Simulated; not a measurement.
# V2CuS4 (Fd-3m): relaxation of cell and ions in Python

Aim: a relaxation of cell and ions, for V2CuS4 (Fd-3m), run from a script.

Program: the Python package of the program. Level of theory: DFT r2SCAN, plane waves, PAW. These are calculated values, not measurements.

### 1 The system

The structure is cubic, space group Fd-3m (No. 227). Conventional cell: a = 9.872 Å, b = 9.872 Å, c = 9.872 Å, α = 90.00°, β = 90.00°, γ = 90.00°. Around V (site symmetry -3m) lie 6 S at 2.41 Å. Cu (site symmetry -43m) has 4 S at 2.24 Å in its first shell of neighbours. Around S (site symmetry 3m) lie 1 Cu at 2.24 Å and 3 V at 2.41 Å.

The script holds or builds the structure itself.

### 2 The code

File v2cus4_vcrelax.py:

```python
import dft as az
from ase import Atoms
from ase.data import atomic_numbers
import numpy as np
import spglib

CUTOFF = 600
OCCUPATIONS = "fermi_dirac"
XC = "r2scan"
MESH = (5, 5, 5)
SCF_TOL = 1e-09
FMAX = 0.02

def edges_and_angles(cell):
    cell = np.asarray(cell)
    a, b, c = np.linalg.norm(cell, axis=1)
    cosines = cell[1] @ cell[2] / (b * c), cell[0] @ cell[2] / (a * c), cell[0] @ cell[1] / (a * b)
    return (a, b, c, *np.degrees(np.arccos(cosines)))

atoms = Atoms(
    ["V", "V", "V", "V", "Cu", "Cu", "S", "S", "S", "S", "S", "S", "S", "S"],
    scaled_positions=[
        (0.125, 0.625, 0.625),
        (0.625, 0.125, 0.625),
        (0.625, 0.625, 0.625),
        (0.625, 0.625, 0.125),
        (0.25, 0.25, 0.25),
        (0.0, 0.0, 0.0),
        (0.381074, 0.381074, 0.856779),
        (0.868926, 0.868926, 0.868926),
        (0.381074, 0.381074, 0.381074),
        (0.393221, 0.868926, 0.868926),
        (0.868926, 0.393221, 0.868926),
        (0.856779, 0.381074, 0.381074),
        (0.381074, 0.856779, 0.381074),
        (0.868926, 0.868926, 0.393221),
    ],
    cell=[
        (0.0, 4.936238, 4.936238),
        (4.936238, 0.0, 4.936238),
        (4.936238, 4.936238, 0.0),
    ],
    pbc=True,
)
atoms.set_initial_magnetic_moments([1.5, -1.5, 1.5, -1.5, 0.0, 0.0, 0.0, 0.0, 0.0, 0.0, 0.0, 0.0, 0.0, 0.0])
structure = az.Crystal.from_ase(atoms)

setup = (
    structure.calculation()
    .spin("collinear")
    .basis(CUTOFF)
    .occupations(OCCUPATIONS, width=50 * az.meV)
    .functional(XC)
    .kpoints(mesh=MESH, center="gamma")
    .scf(tolerance=SCF_TOL)
    .relax(force_tolerance=FMAX, cell=True)
)
steps = []


def collect(event):
    if event["event"] == "relax_step":
        steps.append(event["data"])


result = setup.session().plan().execute(on_event=collect)
summary = result.report
for s in steps:
    flag = "" if s["accepted"] else "  (rejected)"
    print("step %2d  E = %.5f eV  largest force component = %.4f eV/A%s" % (s["step"], s["lagrangian_ev"], s["allowed_force_max_ev_ang"], flag))

first, last = steps[0], steps[-1]
symbols = [site.symbol for site in result.lattice.sites]
print(f"energy gained {first['lagrangian_ev'] - last['lagrangian_ev']:.4f} eV in {len(steps) - 1} steps")
for label, vectors in (("before", first["cell_ang"]), ("after", result.lattice.cell_ang)):
    print(label, "a b c (A) {:.4f} {:.4f} {:.4f}  angles {:.2f} {:.2f} {:.2f}".format(*edges_and_angles(vectors)), f" V = {abs(np.linalg.det(vectors)):.3f} A^3")
print("final stress xx yy zz (GPa, compression positive):", np.round(np.diag(summary["stress_gpa"]), 3) + 0.0)

change = np.array(last["positions_ang"]) @ np.linalg.inv(last["cell_ang"]) - np.array(first["positions_ang"]) @ np.linalg.inv(first["cell_ang"])
moved = np.linalg.norm(change @ np.array(last["cell_ang"]), axis=1)
print("displacement within the cell, strain taken out (A):", " ".join(f"{s}:{d:.3f}" for s, d in zip(symbols, moved)))

fractions = [site.position_frac for site in result.lattice.sites]
numbers = [atomic_numbers[s] for s in symbols]
for tolerance in (1e-3, 1e-2, 1e-1):
    print(f"space group at {tolerance} A:", spglib.get_spacegroup((result.lattice.cell_ang, fractions, numbers), symprec=tolerance))

print("atom   start x y z (A)              end x y z (A)")
for symbol, a, b in zip(symbols, first["positions_ang"], last["positions_ang"]):
    print(f"{symbol:3s}", " ".join(f"{v:8.4f}" for v in a), "  ", " ".join(f"{v:8.4f}" for v in b))

n_atoms = len(summary["lattice"]["sites"])
print("F =", round(summary["free_energy_ev"], 4), "eV for", n_atoms, "atoms")
print("E(sigma -> 0) =", round(summary["energy_sigma0_ev"], 4), "eV, TS =", round(summary["entropy_ts_ev"], 5), "eV")
print("closed by", summary["closed_by"], "after", summary["n_iterations"], "iterations")

print("site moments (muB):", [round(m, 2) for m in summary["site_moments_mub"]])
print("electrons up, down:", [round(n, 3) for n in summary["spin_occupation_sums"]])
```

### 3 Launch

On the command line:

```
$ python v2cus4_vcrelax.py
```

What it wrote, cut to the lines that bear on the results:

```text
[...]
step  1  E = -32191.17518 eV  largest force component = 0.1683 eV/A
step  2  E = -32191.19996 eV  largest force component = 0.0784 eV/A
step  3  E = -32191.20661 eV  largest force component = 0.0081 eV/A
step  4  E = -32191.20634 eV  largest force component = 0.0081 eV/A
energy gained 0.0312 eV in 3 steps
before a b c (A) 6.9809 6.9809 6.9809  angles 60.00 60.00 60.00  V = 240.557 A^3
after a b c (A) 6.9150 6.9784 6.9784  angles 59.40 60.30 60.30  V = 238.078 A^3
final stress xx yy zz (GPa, compression positive): [-0.022  0.024  0.024]
displacement within the cell, strain taken out (A): V:0.000 V:0.000 V:0.000 V:0.000 Cu:0.000 Cu:0.000 S:0.013 S:0.013 S:0.013 S:0.013 S:0.013 S:0.013 S:0.013 S:0.013
space group at 0.001 A: I4_1/amd (141)
space group at 0.01 A: I4_1/amd (141)
space group at 0.1 A: I4_1/amd (141)
atom   start x y z (A)              end x y z (A)
V     6.1703   3.7022   3.7022      6.2236   3.6673   3.6673
V     3.7022   6.1703   3.7022      3.7342   6.1121   3.6672
V     6.1703   6.1703   6.1703      6.2236   6.1121   6.1121
V     3.7022   3.7022   6.1703      3.7342   3.6672   6.1121
Cu    2.4681   2.4681   2.4681      2.4894   2.4448   2.4448
Cu    0.0000   0.0000   0.0000      0.0000   0.0000   0.0000
S     6.1103   6.1103   3.7621      6.1633   6.0615   3.7178
S     8.5785   8.5785   8.5785      8.6527   8.5064   8.5064
S     3.7621   3.7621   3.7621      3.7944   3.7178   3.7178
S     8.5785   6.2303   6.2303      8.6527   6.1626   6.1626
S     6.2303   8.5785   6.2303      6.2839   8.5064   6.1626
S     3.7621   6.1103   6.1103      3.7944   6.0615   6.0615
S     6.1103   3.7621   6.1103      6.1633   3.7178   6.0615
S     6.2303   6.2303   8.5785      6.2839   6.1626   8.5064
F = -32191.2063 eV for 14 atoms
E(sigma -> 0) = -32191.1739 eV, TS = 0.06487 eV
closed by deck_thresholds after 10 iterations
site moments (muB): [1.4, -1.4, 1.4, -1.4, -0.0, -0.0, -0.03, 0.03, 0.03, 0.03, -0.03, 0.03, -0.03, -0.03]
electrons up, down: [69.0, 69.0]
```

(Warnings from the package without file and line, shortened.)

Wall time 8.9 min (1 thread of AMD EPYC 9R45 (Zen 5), shared host); peak memory 2.3 GiB.

### 4 What the engine kept of the run

From the engine's report, whether the script printed it or not:

```csv
item,value
SCF cycles in all,84
k-points solved,27
plane waves,7879
bands,87
valence electrons,138
free energy (eV),-32191.20634
Fermi level (eV),9.367
pressure (GPa; positive when compressed),0.01
```

### 5 How the relaxation went

Relaxation path:

```
step  energy from step 1 (eV/cell)  largest force component (eV/Å)  pressure (GPa)  volume (Å³)
   1                        0.0000                          0.1683           -0.87       240.56
   2                       -0.0248                          0.0784           -0.37       239.14
   3                       -0.0314                          0.0081            0.01       238.08
   4                       -0.0312                          0.0081            0.01       238.08
```

Step 1 is the start. Step 4 repeats the geometry before it on a plane-wave basis chosen anew for that cell, so its energy need not be comparable with the rows above.

|  | before | after | change |
| --- | --- | --- | --- |
| a (Å) | 6.981 | 6.915 | -0.9 % |
| b (Å) | 6.981 | 6.978 | 0.0 % |
| c (Å) | 6.981 | 6.978 | 0.0 % |
| α (°) | 60.00 | 59.40 | -1.0 % |
| β (°) | 60.00 | 60.30 | +0.5 % |
| γ (°) | 60.00 | 60.30 | +0.5 % |
| volume (Å³/atom) | 17.18 | 17.01 | -1.0 % |
| shortest distance (Å) | 2.241 | 2.223 | -0.8 % |
| space group (0.01 Å) | Fd-3m | I4_1/amd | changed |

### 6 Again, from the shell

The engine's input of that run, saved to a file, gives the whole log.

File input.yaml:

```yaml
crystal:
  lattice:
    - [0.0, 4.936238, 4.936238]
    - [4.936238, 0.0, 4.936238]
    - [4.936238, 4.936238, 0.0]
  atoms:
    - { symbol: V, position: [0.125, 0.625, 0.625], spin: 1.5 }
    - { symbol: V, position: [0.625, 0.125, 0.625], spin: -1.5 }
    - { symbol: V, position: [0.625, 0.625, 0.625], spin: 1.5 }
    - { symbol: V, position: [0.625, 0.625, 0.125], spin: -1.5 }
    - { symbol: Cu, position: [0.25, 0.25, 0.25], spin: 0.0 }
    - { symbol: Cu, position: [0.0, 0.0, 0.0], spin: 0.0 }
    - { symbol: S, position: [0.381074, 0.381074, 0.856779], spin: 0.0 }
    - { symbol: S, position: [0.868926, 0.868926, 0.868926], spin: 0.0 }
    - { symbol: S, position: [0.381074, 0.381074, 0.381074], spin: 0.0 }
    - { symbol: S, position: [0.393221, 0.868926, 0.868926], spin: 0.0 }
    - { symbol: S, position: [0.868926, 0.393221, 0.868926], spin: 0.0 }
    - { symbol: S, position: [0.856779, 0.381074, 0.381074], spin: 0.0 }
    - { symbol: S, position: [0.381074, 0.856779, 0.381074], spin: 0.0 }
    - { symbol: S, position: [0.868926, 0.868926, 0.393221], spin: 0.0 }
basis:
  ecutwfc: 600.0
kpoints:
  mp_grid: { grid: [5, 5, 5], shift: [0.0, 0.0, 0.0] }
hamiltonian:
  xc: r2scan
magnetization:
  spin_polarized: true
scf:
  convergence: { dr2_threshold: 1.0e-09 }
  occupations: { method: fermi_dirac, width: 0.05 }
relax:
  f_tol: 0.02
  cell: {}
```

On the command line:

```
$ dft run input.yaml --threads 1 --pin off --max-ram 3072MiB --backend cpu --events-out ev --progress --plain --runs-dir out
```

What it wrote, cut to the lines that bear on the results:

```text
Warning: the atoms were moved onto the symmetric positions of the space group found under crystal.symmetry.tolerance 1.0e-5 (fractional; no operation is sought that the atoms, as they stand in a round, miss by more than twice it, and no atom is moved by as much as it), and the run uses [...]
Warning: RAYON_NUM_THREADS=1 ignored (pool sized by the plan → 1); use --threads N
[...]
Pseudopotentials: kind: paw
Pseudopotential: V, paw, valence charge 13, recommended cutoff 500 eV (meta_gga), V.paw
Pseudopotential: Cu, paw, valence charge 19, recommended cutoff 500 eV (meta_gga), Cu.paw
Pseudopotential: S, paw, valence charge 6, recommended cutoff 500 eV (meta_gga), S.paw
Functional definition: r2SCAN
[...]
Crystal: 14 atoms, lattice volume = 240.557 Å³
Basis set: ecut = 600 eV, 7991 PW (Γ), exchange–correlation on 240×240×240 points (64 copies of the dense FFT grid, shifted against one another)
Bands: 87, of which v1, the nominal top of the filled ones, is band 69 counted from 1 (68 counted from 0)
Symmetry: 8 space group operations
[...]
  atoms:
    - { symbol: V, position: [0.1250000000000001, 0.6249999999999999, 0.6249999999999999] }
    - { symbol: V, position: [0.6250000000000002, 0.12499999999999994, 0.625] }
    - { symbol: V, position: [0.6250000000000001, 0.6249999999999999, 0.6249999999999998] }
    - { symbol: V, position: [0.6250000000000002, 0.625, 0.125] }
    - { symbol: Cu, position: [0.25000004223333955, 0.24999995776666045, 0.24999995776666045] }
    - { symbol: Cu, position: [-4.223333946934619e-8, 4.223333946934619e-8, 4.223333946934619e-8] }
    - { symbol: S, position: [0.38105442657613015, 0.3792817287348562, 0.8586094181128837] }
    - { symbol: S, position: [0.8707183020577185, 0.8689455081787103, 0.8689455081787103] }
    - { symbol: S, position: [0.3792816979422819, 0.38105449182128953, 0.3810544918212895] }
    - { symbol: S, position: [0.3913906815848611, 0.8689455081787103, 0.8689455081787103] }
    - { symbol: S, position: [0.8689455734238702, 0.39139058188711606, 0.8707182712651435] }
    - { symbol: S, position: [0.8586093184151391, 0.38105449182128953, 0.3810544918212895] }
    - { symbol: S, position: [0.38105442657613015, 0.8586094181128838, 0.3792817287348562] }
    - { symbol: S, position: [0.8689455734238702, 0.8707182712651435, 0.39139058188711595] }
```

Wall time 8.9 min (1 thread of AMD EPYC 9R45 (Zen 5), shared host); peak memory 2.5 GiB.

Script and command line differ by 0.000 meV in the energy.

### 7 What came out

| quantity | value |
| --- | --- |
| free energy | -32191.2063 eV (-2299.3719 eV/atom) |
| moment, net / absolute | 0.00 / 7.19 μB per cell |
| moves of the relaxation | 2 |
| energy gained (ahead of the last change of basis) | 2.2 meV/atom |
| last largest force component | 0.0081 eV/Å |
| relaxed conventional cell | a = 6.915 Å, b = 6.915 Å, c = 9.958 Å, α = 90.00°, β = 90.00°, γ = 90.00° |
| space group at the end | I4_1/amd |

Over 2 moves the cell shrank by 1.0 % in volume, and within 0.02 Å the space group became I4_1/amd. What to keep in mind:
- Other magnetic orders than the one started from may lie lower.
- For a metal this k-point mesh is coarse: on a finer one energies can move by several to tens of meV an atom and pressures by half a GPa or more, differences at one mesh by less.
- Energies along a relaxation are free energies. Rows at an unchanged volume are solved on a plane-wave basis chosen afresh for that cell, so the energy jumps there and such rows are no steps of the walk.
- Edges and angles that the script prints are those of the cell as typed, here a primitive one.
- The cell relaxed to the group I4_1/amd; tensors and edges are in the axes of the typed cell.
- r2SCAN tends to overestimate the moments of itinerant magnets.
- This cell is a computed structure, which may not be the phase found in nature.
